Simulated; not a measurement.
**Re³⁺ in [Xe] 4f14 5d4: an all-electron calculation**

Wanted: eigenvalues, radial structure and energy terms of the rhenium ion Re3+.

The numbers are computed with a radial shooting solver on a logarithmic mesh, Libxc functionals (scalar-relativistic Kohn-Sham, TASK exchange with Perdew-Wang LDA correlation, spin-polarised, spherical densities, finite nucleus; open shells are filled with parallel spins first), except any that are marked as measured or tabulated.

## 1. Starting point

* element: rhenium (Z = 75)
* charge: +3
* electrons: 72
* configuration: [Xe] 4f14 5d4
* nuclear rms radius: 5.3698 fm

The outer shells:

Re³⁺
```
[Xe] core
4f [↑↓][↑↓][↑↓][↑↓][↑↓][↑↓][↑↓]
5d [↑ ][↑ ][↑ ][↑ ][  ]
```

In the logs a row gives level, spin channel, occupation and eigenvalue; Etot, Ekin, Encl (electron-nucleus), Eh (Hartree) and Exc are energies, all in hartree; err is the last residual, it the number of iterations.

## 2. Self-consistent calculation

The run's settings:

```text
Z 75
configuration [Xe] 4f14 5d4
relativity scalar-relativistic
functional task,pw
spin polarised
nucleus finite rms 5.3698 fm
c 137.035999084
```

The run is started by

```bash
$ python run_ks.py task.json out
```

The same process makes all the runs of this session.

Output:

```text
1s      1   1.0000       -2637.35361747
2s      1   1.0000        -459.43801114
2p      1   3.0000        -401.12680917
3s      1   1.0000        -107.62923948
3p      1   3.0000         -90.37628329
3d      1   5.0000         -70.73241335
4s      1   1.0000         -23.56254987
4p      1   3.0000         -17.87171187
4d      1   5.0000         -10.68740986
4f      1   7.0000          -2.68647338
5s      1   1.0000          -4.39982786
5p      1   3.0000          -2.95317874
5d      1   4.0000          -1.27219807
1s      2   1.0000       -2637.35477319
2s      2   1.0000        -459.42481946
2p      2   3.0000        -401.11649487
3s      2   1.0000        -107.62603578
3p      2   3.0000         -90.37261703
3d      2   5.0000         -70.72413543
4s      2   1.0000         -23.55478204
4p      2   3.0000         -17.86488677
4d      2   5.0000         -10.67828142
4f      2   7.0000          -2.66295809
5s      2   1.0000          -4.31988472
5p      2   3.0000          -2.82620726
5d      2   0.0000          -1.04994747
Etot -16687.398421693102
Ekin 18433.19564546684
Encl -41229.78238459212
Eh 6436.831369496829
Exc -327.64305206464974
err 2.724652852046499e-06
it 15
```

Residual by iteration: 1.9e+01, 8.7e+00, 2.1e+00, 1.7e+00, 2.1e-01, 5.2e-02, 2.4e-02, 1.4e-03, 1.6e-03, 2.2e-03, 1.5e-04, 1.3e-04, 3.0e-05, 2.7e-06, 2.7e-06.

## 3. Radial structure

Radial moments (bohr):

| level | occupation | energy (eV) | <r> | outermost maximum (interpolated) | 90 % within | nodes |
| --- | --- | --- | --- | --- | --- | --- |
| 1s down | 1 | -71766 | 0.01805 | 0.0112 | 0.0329 | 0 |
| 1s up | 1 | -71766 | 0.01805 | 0.0112 | 0.0329 | 0 |
| 2s up | 1 | -12501.9 | 0.07627 | 0.0645 | 0.118 | 1 |
| 2s down | 1 | -12501.6 | 0.07627 | 0.0645 | 0.118 | 1 |
| 2p up | 3 | -10915.2 | 0.06838 | 0.0530 | 0.111 | 0 |
| 2p down | 3 | -10914.9 | 0.06838 | 0.0530 | 0.111 | 0 |
| 3s up | 1 | -2928.7 | 0.1975 | 0.182 | 0.290 | 2 |
| 3s down | 1 | -2928.7 | 0.1975 | 0.182 | 0.290 | 2 |
| 3p up | 3 | -2459.3 | 0.1980 | 0.180 | 0.296 | 1 |
| 3p down | 3 | -2459.2 | 0.1980 | 0.180 | 0.296 | 1 |
| 3d up | 5 | -1924.7 | 0.1794 | 0.147 | 0.278 | 0 |
| 3d down | 5 | -1924.5 | 0.1794 | 0.147 | 0.278 | 0 |
| 4s up | 1 | -641.17 | 0.4414 | 0.413 | 0.634 | 3 |
| 4s down | 1 | -640.96 | 0.4415 | 0.413 | 0.634 | 3 |
| 4p up | 3 | -486.31 | 0.4693 | 0.433 | 0.682 | 2 |
| 4p down | 3 | -486.13 | 0.4693 | 0.433 | 0.682 | 2 |
| 4d up | 5 | -290.82 | 0.5007 | 0.444 | 0.750 | 1 |
| 4d down | 5 | -290.57 | 0.5005 | 0.444 | 0.750 | 1 |
| 5s up | 1 | -119.73 | 1.042 | 0.942 | 1.50 | 4 |
| 5s down | 1 | -117.55 | 1.031 | 0.936 | 1.48 | 4 |
| 5p up | 3 | -80.360 | 1.206 | 1.06 | 1.76 | 3 |
| 5p down | 3 | -76.905 | 1.180 | 1.05 | 1.71 | 3 |
| 4f up | 7 | -73.103 | 0.5815 | 0.417 | 0.958 | 0 |
| 4f down | 7 | -72.463 | 0.5750 | 0.417 | 0.942 | 0 |
| 5d up | 4 | -34.618 | 1.633 | 1.37 | 2.45 | 2 |
| 5d down | 0 | -28.571 | 1.627 | 1.32 | 2.52 | 2 |

Radial density 4πr²ρ:

| r (bohr) | 4πr²ρ (e/bohr) |
| --- | --- |
| 0.000774 | 5.502 |
| 0.00119 | 10.66 |
| 0.00182 | 19.71 |
| 0.00281 | 34.99 |
| 0.00432 | 57.33 |
| 0.00660 | 82.71 |
| 0.0102 | 101.0 |
| 0.0157 | 99.47 |
| 0.0241 | 91.28 |
| 0.0369 | 113.2 |
| 0.0568 | 138.6 |
| 0.0875 | 110.8 |
| 0.134 | 121.5 |
| 0.206 | 100.6 |
| 0.317 | 68.14 |
| 0.489 | 70.40 |
| 0.747 | 27.81 |
| 1.15 | 14.39 |
| 1.77 | 4.554 |
| 2.71 | 0.5823 |
| 4.17 | 0.01851 |

Electron localisation function: r (bohr), ELF and a bar.

```
 0.000670  1.00 ##############################
  0.00103  1.00 ##############################
  0.00158  1.00 ##############################
  0.00243  1.00 ##############################
  0.00374  1.00 ##############################
  0.00576  0.99 ##############################
  0.00881  0.98 #############################
   0.0136  0.86 ##########################
   0.0209  0.43 #############
   0.0319  0.40 ############
   0.0492  0.73 ######################
   0.0758  0.55 ################
    0.117  0.43 #############
    0.178  0.72 ######################
    0.275  0.27 ########
    0.423  0.70 #####################
    0.647  0.46 ##############
    0.996  0.49 ###############
     1.53  0.60 ##################
     2.36  0.22 #######
     3.61  0.01
```

Slater integrals of the outer shells (eV):

| integral | shells | value |
| --- | --- | --- |
| F0 | 5d, 5d | 15.043 |
| F2 | 5d, 5d | 7.925 |
| F4 | 5d, 5d | 5.274 |
| F0 | 5d, 4f | 19.266 |
| F2 | 5d, 4f | 4.595 |
| F4 | 5d, 4f | 2.174 |
| G1 | 5d, 4f | 1.720 |
| G3 | 5d, 4f | 1.533 |
| G5 | 5d, 4f | 1.203 |
| F0 | 5d, 5p | 17.020 |

X-ray form factor f at sin θ/λ (1/Å): 0.05: 71.35, 0.15: 66.77, 0.25: 59.94, 0.4: 49.90, 0.6: 39.59, 1: 26.14, 1.5: 17.70.

## 4. Summary of results

```
                        quantity                   value
                    total energy     -16687.3984 hartree
exchange-correlation share of it                  1.96 %
                            −T/E                  1.1046
          highest occupied level       5d up, -34.618 eV
    most extended occupied level  5d up, <r> = 1.63 bohr
 radius at density 0.001 e/bohr³               3.32 bohr
    maxima of the radial density                       4
         ionisation energy, NIST          39 (theory) eV
```

**Reading.** The radial density shows 4 maxima for 5 occupied principal shells; where shells overlap, one shows as a shoulder or not at all. Relativity lifts −T/E to 1.105. Minus the highest eigenvalue, 34.618 eV, is 89 % of the tabulated ionisation energy (39 eV); the potential of a semilocal functional falls off too fast, so its top eigenvalue is too shallow. Open shells are spherical and high-spin; term and fine-structure splittings are not resolved. Spin-orbit splitting is averaged out at the scalar-relativistic level.

Time and hardware: the run behind this needed 0.27 s (wall time) on one thread (processor not recorded).
